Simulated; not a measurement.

An exercise on one series of results from a longer session: the logs are not shown, and one member is left open.

Computed with an electronic-structure code (DFT PBEsol, scalar-relativistic, plane waves, PAW, unless a step's input says otherwise).

### The structure to begin with

It takes space group Pm-3m (No. 221, cubic). The conventional cell has a = 2.785 Å, b = 2.785 Å, c = 2.785 Å, α = 90.00°, β = 90.00°, γ = 90.00°. Se (site symmetry m-3m) is surrounded by 6 Se at 2.79 Å.

Structure file:

```cif
data_structure
_symmetry_space_group_name_H-M 'Pm-3m'
_symmetry_Int_Tables_number 221
_cell_length_a 2.7855
_cell_length_b 2.7855
_cell_length_c 2.7855
_cell_angle_alpha 90.000
_cell_angle_beta 90.000
_cell_angle_gamma 90.000
_cell_volume 21.61
loop_
_atom_site_label
_atom_site_type_symbol
_atom_site_symmetry_multiplicity
_atom_site_Wyckoff_symbol
_atom_site_fract_x
_atom_site_fract_y
_atom_site_fract_z
_atom_site_occupancy
Se1 Se 1 a 0.00000 0.00000 0.00000 1
```

This cell comes from an earlier session at PBEsol: 21.612 Å³/atom at 0.02 GPa, on a 16×16×16 mesh.

The first run:

Contents of input.yaml:

```yaml
crystal:
  lattice:
    - [1.943153906, 1.1218804307, 1.5862052379]
    - [-1.943153906, 1.1218804307, 1.5862052379]
    - [0.0, -2.2437608614, 1.5862052379]
  atoms:
    - { symbol: Se, position: [0.0, 0.0, 0.0] }
basis:
  ecutwfc: 420
  ecutrho_ratio: 4
kpoints:
  mp_grid: { grid: [16, 16, 16] }
hamiltonian:
  xc: pbesol
scf:
  occupations: { method: gaussian, width: 0.05 }
output:
  forces: true
  stress: true
  eigenvalues: true
relax:
  f_tol: 0.01
  max_steps: 40
  cell: { stress_tol: 0.1, fix: [volume] }
```

Started as:

```
$ dft run input.yaml --threads 1 --pin off --max-ram 2560MiB --backend cpu --events-out ev --progress --plain --runs-dir out
```

Steps of the session up to this table: Volume × 0.96; Volume × 1.04; Volume × 0.92; Volume × 0.88; Volume × 0.84; Volume × 0.8; Volume × 0.76; Volume × 0.72; Volume × 0.68; Volume × 0.64.

One table of the session follows, with a row left open; its other results are not shown here.

```
volume (Å³/atom)  energy above the lowest (meV/atom)  pressure (GPa)
          13.832                              1550.0            90.7
          14.696                              1117.7            70.7
          15.561                               778.9            55.0
          16.425                               521.6            40.8
          17.290                               332.9            29.7
          18.154                                   ?               ?
          19.018                                98.2            13.7
          19.883                                40.1             8.0
          20.747                                 9.4             3.6
          21.612                                 0.0             0.0
          22.476                                 8.0            -2.9
```

**Question.** Estimate the row for volume (Å³/atom) = 18.154.

Worked estimate for «energy above the lowest (meV/atom)». A straight line through the neighbours (17.290, 332.9) and (19.018, 98.2) gives 332.9 + (98.2 − 332.9) × (18.154 − 17.290) / (19.018 − 17.290) = 215.5; a parabola fitted to 4 rows on both sides gives 193.8.

As computed: energy above the lowest (meV/atom): 190.8; pressure (GPa): 20.8. In «energy above the lowest (meV/atom)» the line misses by +24.7 and the parabola by +3.0.

Caveats from the session: The k mesh is not the same at all volumes. Other structures may be lower in enthalpy at these pressures.

Wall time of the runs, where recorded: PBEsol fixed-volume relaxation (10 runs), 12 to 18 s each; PBEsol cell relaxation, 25 s. They ran on one thread of Arm Neoverse V1. This isn't a like-for-like benchmark. The hosts were shared, so the times are rough. The program was a development build.
